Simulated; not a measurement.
# ScAl3: a test of stability by relaxation, part 2 of 2

This session takes ScAl3 and sets out to break the symmetry and see whether a relaxation comes back.

DFT r2SCAN, scalar-relativistic, plane waves, PAW. The steps go on from the part before.

**7. Relaxing from there**

Contents of input.yaml:

```yaml
crystal:
  lattice:
    - [-2.0032263062, 2.0032263062, 4.3770788713]
    - [2.0032263062, -2.0032263062, 4.3770788713]
    - [2.0032263062, 2.0032263062, -4.3770788713]
  atoms:
    - { symbol: Sc, position: [-0.0010159442, -0.0677009017, -0.0416649981] }
    - { symbol: Al, position: [0.7474147284, 0.2970891877, 0.5245318678] }
    - { symbol: Al, position: [0.3289115582, 0.7529727452, 0.5958865446] }
    - { symbol: Al, position: [0.4246896576, 0.5176389689, -0.0787534144] }
basis:
  ecutwfc: 500
kpoints:
  mp_grid: { grid: [12, 12, 12] }
hamiltonian:
  xc: r2scan
scf:
  occupations: { method: gaussian, width: 0.15 }
output:
  forces: true
  stress: true
  eigenvalues: true
relax:
  adjacent_minimum: "off"
  f_tol: 0.01
  max_steps: 80
  cell: { stress_tol: 0.1 }
```

Launch:

```bash
$ dft run input.yaml --threads 2 --pin off --max-ram 5120MiB --backend cpu --events-out ev --progress --plain --runs-dir out
```

Standard output:

```text
Warning: RAYON_NUM_THREADS=2 ignored (pool sized by the plan → 2); use --threads N
Engine: dft, aarch64-unknown-linux-gnu
Pseudopotentials: kind: paw
Pseudopotential: Sc, paw, valence charge 11, recommended cutoff 500 eV (meta_gga), Sc.paw
Pseudopotential: Al, paw, valence charge 3, recommended cutoff 500 eV (meta_gga), Al.paw
Functional definition: r2SCAN
  parameter k0 = 0.174
  parameter k1 = 0.065
  parameter a1 = 4.9479
  exchange = r2scan_x(k0 = k0, k1 = k1, a1 = a1)
  correlation = r2scan_c
Crystal: 4 atoms, lattice volume = 70.259 Å³
Basis set: ecut = 500 eV, 1807 PW (Γ), exchange–correlation on 160×160×160 points (64 copies of the dense FFT grid, shifted against one another)
Bands: 14, of which v1, the nominal top of the filled ones, is band 10 counted from 1 (9 counted from 0)
Symmetry: 1 space group operations
Space group: P1 (ITA 1), of the structure as read, at distance tolerance 4.1e-5 Å
k-points: 868 of 1728 (time reversal used)
Non-local potential: Sc, projectors of the file, l = 0: 3, l = 1: 2, l = 2: 3, l = 3: 1
Non-local potential: Al, projectors of the file, l = 0: 2, l = 1: 2, l = 2: 1
PAW form: soft (Blöchl's): semilocal exchange-correlation on the pseudo side does not see the compensation charge
PAW frozen core: Sc, regenerated for the run's functional (the file was generated under x = pbe(κ = 0.804, μ = 0.2195149727645171), c = pbe(β = 0.06672455060314922))
PAW frozen core: Al, regenerated for the run's functional (the file was generated under x = pbe(κ = 0.804, μ = 0.2195149727645171), c = pbe(β = 0.06672455060314922))
PAW one-centre angular grid: Sc, 590 points (default); XC on 160 Gauss nodes
PAW one-centre angular grid: Al, 302 points (default); XC on 160 Gauss nodes
Initial density: superposition of atomic densities (neutral atoms: chi_scale 0, normalization atom), corrected by the library's trained network
Initial wavefunctions: pseudopotential atomic-orbital guess
Functional: x = r2scan, c = r2scan; τ floored in thin density (d = 2e-4 eV/Å³)
SCF iter   1: F=—  HF=-3761.570661 eV  |F-HF|=—  |Δ(HF+E_count)|=         —  Δρ=8.41e-3  dr2=6.56e-2  dr2_τ=2.57e-2  ethr=1.77e-3  ⟨swp⟩=5.4  Hψ=73096  notcnv=0
preconditioner: auto → Kerker (q_TF=auto, 2.213 Å⁻¹)  [metal: Δε(μ)=0.001 eV  Ē_g=5.756 eV  σ=0.150 eV  W_gap=0.00  n_scr=10 (ndim 8)  ℏωp=15.3 eV  f_vac=0.000  D(μ)=2.02/eV (n_scr^D=14)]
SCF iter   2: F=—  HF=-3761.628841 eV  |F-HF|=—  |Δ(HF+E_count)|=   5.82e-2  Δρ=3.22e-3  dr2=8.65e-3  dr2_τ=6.07e-4  ethr=3.28e-4  ⟨swp⟩=2.0  Hψ=30360  notcnv=0  defer=19
SCF iter   3: F=—  HF=-3761.628507 eV  |F-HF|=—  |Δ(HF+E_count)|=   3.34e-4  Δρ=1.44e-3  dr2=1.64e-3  dr2_τ=5.15e-5  ethr=4.33e-5  ⟨swp⟩=2.4  Hψ=17230  notcnv=0  defer=19
SCF iter   4: F=—  HF=-3761.628461 eV  |F-HF|=—  |Δ(HF+E_count)|=   4.62e-5  Δρ=2.53e-4  dr2=5.94e-5  dr2_τ=9.15e-7  ethr=8.18e-6  ⟨swp⟩=2.0  Hψ=18649  notcnv=0  defer=19
SCF iter   5: F=—  HF=-3761.628460 eV  |F-HF|=—  |Δ(HF+E_count)|=   1.36e-6  Δρ=5.11e-5  dr2=1.41e-6  dr2_τ=1.04e-7  ethr=2.97e-7  ⟨swp⟩=2.3  Hψ=20057  notcnv=0  defer=19
SCF iter   6: F=—  HF=-3761.628461 eV  |F-HF|=—  |Δ(HF+E_count)|=   9.95e-7  Δρ=1.28e-5  dr2=1.49e-7  dr2_τ=1.98e-9  ethr=5.00e-10  ⟨swp⟩=6.0  Hψ=62326  notcnv=0
SCF iter   7: F=-3761.628461 eV  HF=-3761.628461 eV  |F-HF|=3.13e-9  |Δ(HF+E_count)|=   1.02e-7  Δρ=2.47e-6  dr2=5.41e-9  dr2_τ=3.56e-10  ethr=5.00e-10  ⟨swp⟩=4.2  Hψ=40236  notcnv=0
SCF 1 converged in 7 iterations: F = -3761.628461 eV  dr2 = 5.41e-9
relax step   1: F+E_penalty+E_count = -3761.62846070 eV  Δ(F+E_penalty+E_count) = +0.000e0 eV  max|allowed force component| = 3.767e0 eV/Å  Δτ_max = 0.0000 Å  P = +9.373 GPa  Ω = 70.259 Å³  (7 SCF iters, dr2 threshold 1.00e-7 eV, accepted)
Crystal: 4 atoms, lattice volume = 68.875 Å³
Basis set: ecut = 500 eV, 1745 PW (Γ), exchange–correlation on 160×160×160 points (64 copies of the dense FFT grid, shifted against one another)
Initial density: handed on by an earlier stage of this run
Initial wavefunctions: those handed on with the density
iter 1 solved again at ethr=1.57e-3 eV; its pass at ethr=3.10e-3 eV (dr2=3.14e-1 eV) is discarded
SCF iter   1: F=—  HF=-3762.943334 eV  |F-HF|=—  |Δ(HF+E_count)|=         —  Δρ=1.47e-2  dr2=3.14e-1  dr2_τ=1.98e0  ethr=1.57e-3  ⟨swp⟩=1.0  Hψ=93034  notcnv=0
preconditioner: auto → Kerker (q_TF=auto, 2.220 Å⁻¹)  [metal: Δε(μ)=0.002 eV  Ē_g=5.803 eV  σ=0.150 eV  W_gap=0.01  n_scr=10 (ndim 8)  ℏωp=15.5 eV  f_vac=0.000  D(μ)=1.91/eV (n_scr^D=12)]
SCF iter   2: F=—  HF=-3763.041336 eV  |F-HF|=—  |Δ(HF+E_count)|=   9.80e-2  Δρ=8.43e-3  dr2=9.91e-2  dr2_τ=1.08e-3  ethr=1.57e-3  ⟨swp⟩=2.0  Hψ=22646  notcnv=0
SCF iter   3: F=—  HF=-3763.015047 eV  |F-HF|=—  |Δ(HF+E_count)|=   2.63e-2  Δρ=2.56e-3  dr2=7.05e-3  dr2_τ=6.16e-4  ethr=4.95e-4  ⟨swp⟩=2.2  Hψ=19669  notcnv=0
SCF iter   4: F=—  HF=-3763.013971 eV  |F-HF|=—  |Δ(HF+E_count)|=   1.08e-3  Δρ=8.39e-4  dr2=8.14e-4  dr2_τ=2.52e-5  ethr=3.52e-5  ⟨swp⟩=2.7  Hψ=19328  notcnv=0
SCF iter   5: F=—  HF=-3763.013943 eV  |F-HF|=—  |Δ(HF+E_count)|=   2.77e-5  Δρ=3.15e-4  dr2=7.58e-5  dr2_τ=2.95e-6  ethr=4.07e-6  ⟨swp⟩=2.6  Hψ=18606  notcnv=0
SCF iter   6: F=—  HF=-3763.013959 eV  |F-HF|=—  |Δ(HF+E_count)|=   1.56e-5  Δρ=7.20e-5  dr2=4.63e-6  dr2_τ=1.41e-7  ethr=3.79e-7  ⟨swp⟩=2.8  Hψ=20504  notcnv=0
SCF iter   7: F=-3763.013960 eV  HF=-3763.013960 eV  |F-HF|=1.23e-7  |Δ(HF+E_count)|=   5.83e-7  Δρ=1.84e-5  dr2=3.16e-7  dr2_τ=1.36e-8  ethr=2.00e-9  ⟨swp⟩=3.2  Hψ=58641  notcnv=0
SCF 2 converged in 7 iterations: F = -3763.013960 eV  dr2 = 3.16e-7
relax step   2: F+E_penalty+E_count = -3763.01395951 eV  Δ(F+E_penalty+E_count) = -1.385e0 eV  max|allowed force component| = 1.548e0 eV/Å  Δτ_max = 0.1945 Å  P = +3.874 GPa  Ω = 68.875 Å³  energy of the carried Pulay correction = +2.833e-4 eV  (7 SCF iters, dr2 threshold 4.00e-7 eV, accepted)
Crystal: 4 atoms, lattice volume = 69.599 Å³
Basis set: ecut = 500 eV, 1777 PW (Γ), exchange–correlation on 160×160×160 points (64 copies of the dense FFT grid, shifted against one another)
iter 1 solved again at ethr=3.00e-4 eV; its pass at ethr=3.10e-3 eV (dr2=6.01e-2 eV) is discarded
SCF iter   1: F=—  HF=-3763.154941 eV  |F-HF|=—  |Δ(HF+E_count)|=         —  Δρ=6.72e-3  dr2=6.01e-2  dr2_τ=2.08e-1  ethr=3.00e-4  ⟨swp⟩=1.0  Hψ=91700  notcnv=0
preconditioner: auto → Kerker (q_TF=auto, 2.216 Å⁻¹)  [metal: Δε(μ)=0.001 eV  Ē_g=5.762 eV  σ=0.150 eV  W_gap=0.00  n_scr=10 (ndim 8)  ℏωp=15.4 eV  f_vac=0.000  D(μ)=1.87/eV (n_scr^D=10)]
SCF iter   2: F=—  HF=-3763.261433 eV  |F-HF|=—  |Δ(HF+E_count)|=   1.06e-1  Δρ=4.18e-3  dr2=2.42e-2  dr2_τ=1.12e-4  ethr=3.00e-4  ⟨swp⟩=2.0  Hψ=22428  notcnv=0
SCF iter   3: F=—  HF=-3763.255211 eV  |F-HF|=—  |Δ(HF+E_count)|=   6.22e-3  Δρ=7.34e-4  dr2=2.07e-4  dr2_τ=4.13e-5  ethr=1.21e-4  ⟨swp⟩=2.0  Hψ=17068  notcnv=0
SCF iter   4: F=—  HF=-3763.255302 eV  |F-HF|=—  |Δ(HF+E_count)|=   9.12e-5  Δρ=2.40e-4  dr2=2.56e-5  dr2_τ=3.19e-6  ethr=1.03e-6  ⟨swp⟩=2.3  Hψ=20886  notcnv=0
SCF iter   5: F=—  HF=-3763.255317 eV  |F-HF|=—  |Δ(HF+E_count)|=   1.47e-5  Δρ=6.00e-5  dr2=1.92e-6  dr2_τ=2.36e-7  ethr=1.28e-7  ⟨swp⟩=3.0  Hψ=21518  notcnv=0
SCF iter   6: F=-3763.255318 eV  HF=-3763.255318 eV  |F-HF|=4.17e-8  |Δ(HF+E_count)|=   8.98e-7  Δρ=1.29e-5  dr2=1.44e-7  dr2_τ=9.73e-9  ethr=2.00e-9  ⟨swp⟩=5.5  Hψ=59099  notcnv=0
SCF 3 converged in 6 iterations: F = -3763.255318 eV  dr2 = 1.44e-7
relax step   3: F+E_penalty+E_count = -3763.25531782 eV  Δ(F+E_penalty+E_count) = -2.414e-1 eV  max|allowed force component| = 3.172e-1 eV/Å  Δτ_max = 0.1592 Å  P = +1.270 GPa  Ω = 69.599 Å³  energy of the carried Pulay correction = +1.345e-4 eV  (6 SCF iters, dr2 threshold 4.00e-7 eV, accepted)
Crystal: 4 atoms, lattice volume = 69.528 Å³
Basis set: ecut = 500 eV, 1763 PW (Γ), exchange–correlation on 160×160×160 points (64 copies of the dense FFT grid, shifted against one another)
iter 1 solved again at ethr=3.33e-5 eV; its pass at ethr=3.10e-3 eV (dr2=6.67e-3 eV) is discarded
SCF iter   1: F=—  HF=-3763.297978 eV  |F-HF|=—  |Δ(HF+E_count)|=         —  Δρ=2.67e-3  dr2=6.83e-3  dr2_τ=5.43e-2  ethr=3.33e-5  ⟨swp⟩=1.0  Hψ=89486  notcnv=0
preconditioner: auto → Kerker (q_TF=auto, 2.217 Å⁻¹)  [metal: Δε(μ)=0.006 eV  Ē_g=5.764 eV  σ=0.150 eV  W_gap=0.02  n_scr=10 (ndim 8)  ℏωp=15.4 eV  f_vac=0.000  D(μ)=1.90/eV (n_scr^D=12)]
SCF iter   2: F=—  HF=-3763.340871 eV  |F-HF|=—  |Δ(HF+E_count)|=   4.29e-2  Δρ=1.54e-3  dr2=2.46e-3  dr2_τ=2.51e-5  ethr=3.33e-5  ⟨swp⟩=2.0  Hψ=21390  notcnv=0
SCF iter   3: F=—  HF=-3763.340479 eV  |F-HF|=—  |Δ(HF+E_count)|=   3.92e-4  Δρ=3.62e-4  dr2=9.96e-5  dr2_τ=8.38e-6  ethr=1.23e-5  ⟨swp⟩=2.3  Hψ=16678  notcnv=0
SCF iter   4: F=—  HF=-3763.340489 eV  |F-HF|=—  |Δ(HF+E_count)|=   9.15e-6  Δρ=1.23e-4  dr2=6.81e-6  dr2_τ=1.08e-6  ethr=4.98e-7  ⟨swp⟩=2.3  Hψ=18167  notcnv=0
SCF iter   5: F=—  HF=-3763.340493 eV  |F-HF|=—  |Δ(HF+E_count)|=   4.76e-6  Δρ=4.37e-5  dr2=9.62e-7  dr2_τ=9.48e-8  ethr=3.40e-8  ⟨swp⟩=2.4  Hψ=21128  notcnv=0
SCF iter   6: F=-3763.340494 eV  HF=-3763.340494 eV  |F-HF|=2.53e-8  |Δ(HF+E_count)|=   5.17e-7  Δρ=1.09e-5  dr2=7.38e-8  dr2_τ=5.07e-9  ethr=2.00e-9  ⟨swp⟩=5.0  Hψ=54642  notcnv=0
SCF 4 converged in 6 iterations: F = -3763.340494 eV  dr2 = 7.38e-8
relax step   4: F+E_penalty+E_count = -3763.34049390 eV  Δ(F+E_penalty+E_count) = -8.518e-2 eV  max|allowed force component| = 1.828e-1 eV/Å  Δτ_max = 0.0484 Å  P = +1.085 GPa  Ω = 69.528 Å³  energy of the carried Pulay correction = +1.489e-4 eV  (6 SCF iters, dr2 threshold 4.00e-7 eV, accepted)
Crystal: 4 atoms, lattice volume = 70.582 Å³
Basis set: ecut = 500 eV, 1817 PW (Γ), exchange–correlation on 160×160×160 points (64 copies of the dense FFT grid, shifted against one another)
iter 1 solved again at ethr=2.67e-5 eV; its pass at ethr=3.10e-3 eV (dr2=5.34e-3 eV) is discarded
SCF iter   1: F=—  HF=-3763.313448 eV  |F-HF|=—  |Δ(HF+E_count)|=         —  Δρ=2.28e-3  dr2=5.34e-3  dr2_τ=8.76e-2  ethr=2.67e-5  ⟨swp⟩=1.0  Hψ=83947  notcnv=0
preconditioner: auto → Kerker (q_TF=auto, 2.211 Å⁻¹)  [metal: Δε(μ)=0.002 eV  Ē_g=5.723 eV  σ=0.150 eV  W_gap=0.01  n_scr=10 (ndim 8)  ℏωp=15.3 eV  f_vac=0.000  D(μ)=1.89/eV (n_scr^D=10)]
SCF iter   2: F=—  HF=-3763.356240 eV  |F-HF|=—  |Δ(HF+E_count)|=   4.28e-2  Δρ=1.42e-3  dr2=2.32e-3  dr2_τ=2.13e-5  ethr=2.67e-5  ⟨swp⟩=2.0  Hψ=20861  notcnv=0
SCF iter   3: F=—  HF=-3763.355837 eV  |F-HF|=—  |Δ(HF+E_count)|=   4.03e-4  Δρ=3.18e-4  dr2=9.39e-5  dr2_τ=5.79e-6  ethr=1.16e-5  ⟨swp⟩=2.1  Hψ=16657  notcnv=0
SCF iter   4: F=—  HF=-3763.355841 eV  |F-HF|=—  |Δ(HF+E_count)|=   4.94e-6  Δρ=1.16e-4  dr2=6.15e-6  dr2_τ=1.09e-6  ethr=4.70e-7  ⟨swp⟩=2.2  Hψ=17806  notcnv=0
SCF iter   5: F=—  HF=-3763.355848 eV  |F-HF|=—  |Δ(HF+E_count)|=   6.20e-6  Δρ=4.17e-5  dr2=1.31e-6  dr2_τ=1.10e-7  ethr=3.08e-8  ⟨swp⟩=2.1  Hψ=19109  notcnv=0
SCF iter   6: F=-3763.355849 eV  HF=-3763.355849 eV  |F-HF|=5.35e-8  |Δ(HF+E_count)|=   8.76e-7  Δρ=1.37e-5  dr2=9.27e-8  dr2_τ=8.16e-9  ethr=2.00e-9  ⟨swp⟩=5.2  Hψ=57027  notcnv=0
SCF 5 converged in 6 iterations: F = -3763.355849 eV  dr2 = 9.27e-8
relax step   5: F+E_penalty+E_count = -3763.35584860 eV  Δ(F+E_penalty+E_count) = -1.535e-2 eV  max|allowed force component| = 7.691e-3 eV/Å  Δτ_max = 0.0761 Å  P = -0.376 GPa  Ω = 70.582 Å³  energy of the carried Pulay correction = -6.517e-5 eV  (6 SCF iters, dr2 threshold 4.00e-7 eV, accepted)
Crystal: 4 atoms, lattice volume = 70.270 Å³
Basis set: ecut = 500 eV, 1783 PW (Γ), exchange–correlation on 160×160×160 points (64 copies of the dense FFT grid, shifted against one another)
iter 1 solved again at ethr=2.65e-7 eV; its pass at ethr=3.10e-3 eV (dr2=5.29e-5 eV) is discarded
SCF iter   1: F=—  HF=-3763.356076 eV  |F-HF|=—  |Δ(HF+E_count)|=         —  Δρ=2.16e-4  dr2=5.83e-5  dr2_τ=3.65e-4  ethr=2.65e-7  ⟨swp⟩=2.0  Hψ=81842  notcnv=0
preconditioner: auto → Kerker (q_TF=auto, 2.213 Å⁻¹)  [metal: Δε(μ)=0.040 eV  Ē_g=5.729 eV  σ=0.150 eV  W_gap=0.15  n_scr=10 (ndim 8)  ℏωp=15.3 eV  f_vac=0.000  D(μ)=1.90/eV (n_scr^D=10)]
SCF iter   2: F=—  HF=-3763.356515 eV  |F-HF|=—  |Δ(HF+E_count)|=   4.40e-4  Δρ=1.17e-4  dr2=1.22e-5  dr2_τ=3.81e-7  ethr=2.65e-7  ⟨swp⟩=2.0  Hψ=20996  notcnv=0
SCF iter   3: F=—  HF=-3763.356514 eV  |F-HF|=—  |Δ(HF+E_count)|=   8.76e-7  Δρ=4.91e-5  dr2=2.39e-6  dr2_τ=4.65e-8  ethr=6.08e-8  ⟨swp⟩=1.7  Hψ=15851  notcnv=0
SCF iter   4: F=-3763.356514 eV  HF=-3763.356514 eV  |F-HF|=2.37e-9  |Δ(HF+E_count)|=   3.14e-7  Δρ=6.46e-6  dr2=3.03e-8  dr2_τ=1.30e-9  ethr=2.00e-9  ⟨swp⟩=2.8  Hψ=42448  notcnv=0
SCF 6 converged in 4 iterations: F = -3763.356514 eV  dr2 = 3.03e-8
relax step   6: F+E_penalty+E_count = -3763.35651417 eV  Δ(F+E_penalty+E_count) = -6.656e-4 eV  max|allowed force component| = 8.295e-4 eV/Å  Δτ_max = 0.0035 Å  P = -0.004 GPa  Ω = 70.270 Å³  energy of the carried Pulay correction = -2.236e-6 eV  (4 SCF iters, dr2 threshold 4.00e-7 eV, accepted)
Initial wavefunctions: pseudopotential atomic-orbital guess (no wavefunctions were taken with the density)
iter 1 solved again at ethr=9.83e-9 eV; its pass at ethr=3.10e-3 eV (dr2=1.97e-6 eV) is discarded
SCF iter   1: F=—  HF=-3763.356517 eV  |F-HF|=—  |Δ(HF+E_count)|=         —  Δρ=6.80e-6  dr2=3.05e-8  dr2_τ=7.42e-9  ethr=9.83e-9  ⟨swp⟩=3.1  Hψ=109818  notcnv=0
preconditioner: auto → Kerker (q_TF=auto, 2.213 Å⁻¹)  [metal: Δε(μ)=0.041 eV  Ē_g=5.731 eV  σ=0.150 eV  W_gap=0.15  n_scr=10 (ndim 8)  ℏωp=15.3 eV  f_vac=0.000  D(μ)=1.90/eV (n_scr^D=10)]
SCF iter   2: F=—  HF=-3763.356517 eV  |F-HF|=—  |Δ(HF+E_count)|=   5.06e-9  Δρ=4.33e-6  dr2=1.33e-8  dr2_τ=8.75e-10  ethr=1.53e-10  ⟨swp⟩=1.4  Hψ=13443  notcnv=0
SCF iter   3: F=—  HF=-3763.356517 eV  |F-HF|=—  |Δ(HF+E_count)|=   6.29e-9  Δρ=6.37e-7  dr2=3.21e-10  dr2_τ=7.43e-12  ethr=6.64e-11  ⟨swp⟩=2.0  Hψ=17317  notcnv=0
SCF iter   4: F=-3763.356517 eV  HF=-3763.356517 eV  |F-HF|=9.09e-12  |Δ(HF+E_count)|=  2.53e-10  Δρ=1.18e-7  dr2=9.42e-12  dr2_τ=6.82e-13  ethr=1.00e-12  ⟨swp⟩=4.4  Hψ=43443  notcnv=0
SCF 7 converged in 4 iterations: F = -3763.356517 eV  dr2 = 9.42e-12
relax step   7: F+E_penalty+E_count = -3763.35651737 eV  Δ(F+E_penalty+E_count) = -3.200e-6 eV  max|allowed force component| = 8.316e-4 eV/Å  Δτ_max = 0.0000 Å  P = -0.001 GPa  Ω = 70.270 Å³  stress off target by 2.03e-2 GPa  SCF on the basis re-selected at this cell (its energy is not comparable with the rows above)  (4 SCF iters)
basis re-selected at this cell: Δ(F+E_penalty+E_count) = -3.200e-6 eV, ΔP = +0.003 GPa vs the last step (what re-selecting the basis moved, of the pressure what is left beyond the Pulay correction that the steps carried, after the strain that the cell walked since its last selection, with what the two solves' SCF thresholds leave and, on support functions, any second-order correction that the steps lacked; it is no measure of the basis error at this ecutwfc). This SCF's stress stands 2.03e-2 GPa from its target on what of the cell is left free (relax.cell.stress_tol is 1.00e-1 GPa) and its largest allowed force component is 8.32e-4 eV/Å (relax.f_tol is 1.00e-2 eV/Å): within both
SCF converged after 4 iterations
Free energy (F): -3763.356517 eV
Harris-Foulkes:  -3763.356517 eV  (|F-HF|=9.09e-12)
Internal energy: -3763.335133 eV  (E = F + TS)
E sigma→0 (E₀):  -3763.345825 eV
Entropy (-TS):   -0.021384 eV (-5.346 meV/atom)
Fermi energy:    8.586723 eV
--- Per-component energies (eV) ---
  E_band       = -145.444087
  E_kinetic    = 331.929646
  E_local      = -1009.923416  (includes V_loc(G=0)·N_el)
  E_nonlocal   = 111.442821
  E_hartree    = 388.437906
  E_xc         = -211.197186
  E_vxc        = -236.009781  (∫ρ·V_xc dr)
  E_paw        = -2383.960265  (= ΣΔE_a)
  E_vpaw       = -132.590701  (= ΣTr[D̂ρ^β])
  E_aug_tail   = 0.000003  (compensation charges beyond the density's cutoff)
  E_vtau       = 12.831515  (kinetic-family band-sum trace: ∫τ·v_τ [+ j·A + Jᵃ·Aᵃ] dr)
  E_ewald      = -989.645826
  E_core_change = -0.418816  (= ΣΔE_core)
  E_smearing   = -0.021384  (= −TS)
  E_closure    = 0.000000  (closes the sum)
  Σ components = -3763.356517   (vs F -3763.356517, Δ=0.00e0)
--- Forces (eV/Å), atoms counted from 1 ---
  atom   1  Sc    -0.00068973     0.00025205     0.00010773
  atom   2  Al     0.00029340     0.00009253     0.00081997
  atom   3  Al    -0.00031287    -0.00042607    -0.00009761
  atom   4  Al     0.00070930     0.00008141    -0.00083209
  max |Σ_I F_I| component: 2.00e-6 eV/Å
--- Stress (GPa, compression-positive) ---
       -0.011247       0.001163      -0.002069
        0.001163      -0.011215      -0.000800
       -0.002069      -0.000800       0.020110
  P = ⅓ Tr σ = -0.0008 GPa (-0.008 kbar)
--- Band table (eV; the first three rows and the last of 868) ---
  k-point 0: bands = ["-42.3549", "-20.0679", "-20.0509", "-20.0508", "-1.5089", "5.9870", "6.0960", "7.4687", "7.4689", "7.6039", "10.1958", "10.1958", "10.4575", "10.4830"]
  k-point 1: bands = ["-42.3547", "-20.0675", "-20.0536", "-20.0531", "-1.3675", "5.9970", "6.1016", "6.9527", "7.3545", "7.4308", "9.2021", "10.5477", "10.9961", "11.0594"]
  k-point 2: bands = ["-42.3541", "-20.0665", "-20.0607", "-20.0592", "-0.9486", "5.7237", "6.0505", "6.3847", "6.8760", "7.4156", "7.9930", "11.2396", "11.2491", "11.3134"]
  k-point 867: bands = ["-42.3548", "-20.0743", "-20.0515", "-20.0515", "0.1295", "1.0788", "6.7480", "7.4509", "7.4510", "8.8209", "10.2203", "10.2205", "10.6881", "12.4074"]
--- Relaxed structure (6 steps of the walk, 6 accepted, 1 SCFs on fresh bases) ---
  F+E_penalty+E_count = -3763.35651737 eV   max|allowed force component| = 8.316e-4 eV/Å   (the final SCF, on the basis selected at the relaxed cell)
  cell:  # Å, volume = 70.2704 Å³
    - [-2.001932588394152, 2.0020338666141804, 4.383188324127133]
    - [2.0020380831135416, -2.001976785924807, 4.383210481429153]
    - [2.001910728313544, 2.001954925844199, -4.383162200417258]
  atoms:
    - { symbol: Sc, position: [-2.488598810803557e-5, -8.339916908385185e-6, 2.1822665332151196e-6] }
    - { symbol: Al, position: [0.7499767295688606, 0.24997314236174847, 0.49999241417906787] }
    - { symbol: Al, position: [0.2500115588676619, 0.7500077964822258, 0.5000283711907288] }
    - { symbol: Al, position: [0.5000365975515854, 0.500027401172934, -2.2967736329945038e-5] }
```

Wall time 14 min (2 threads of Arm Neoverse V1, shared host); peak memory 1.7 GiB.

Step by step:

| step | E - E(step 1) (eV/cell) | largest force component (eV/Å) | pressure (GPa) | volume (Å³) |
| --- | --- | --- | --- | --- |
| 1 | 0.0000 | 3.7667 | 9.37 | 70.26 |
| 2 | -1.3855 | 1.5477 | 3.87 | 68.88 |
| 3 | -1.6269 | 0.3172 | 1.27 | 69.60 |
| 4 | -1.7120 | 0.1828 | 1.08 | 69.53 |
| 5 | -1.7274 | 0.0077 | -0.38 | 70.58 |
| 6 | -1.7281 | 0.0008 | 0.00 | 70.27 |
| 7 | -1.7281 | 0.0008 | 0.00 | 70.27 |

Step 1 is the start. Step 7 repeats the geometry before it on a plane-wave basis chosen anew for that cell, so its energy need not be comparable with the rows above.

|  | before | after | change |
| --- | --- | --- | --- |
| a (Å) | 5.214 | 5.218 | +0.1 % |
| b (Å) | 5.214 | 5.218 | +0.1 % |
| c (Å) | 5.214 | 5.218 | +0.1 % |
| α (°) | 134.81 | 134.88 | +0.1 % |
| β (°) | 134.81 | 134.88 | 0.0 % |
| γ (°) | 65.82 | 65.72 | -0.2 % |
| volume (Å³/atom) | 17.56 | 17.57 | 0.0 % |
| shortest distance (Å) | 2.392 | 2.831 | +18.3 % |
| space group (0.01 Å) | P1 | I4/mmm | changed |

**8. What came out**

This closing draws on all 2 parts. Changes of volume or cell count from the first structure of part 1.

| quantity | value |
| --- | --- |
| cost of the disturbance (test of stability by relaxation, step 5) | 432.0 meV/atom |
| end of the relaxation, from the reference (test of stability by relaxation, step 5) | -0.0 meV/atom |
| final space group (test of stability by relaxation, step 5) | I4/mmm (tolerance 0.05 Å; reference I4/mmm) |
| volume change (test of stability by relaxation, step 5) | +0.02 % |

In words: Test of stability by relaxation, step 5: it comes back to the reference (within 1.5 meV/atom), so the structure resists this disturbance.
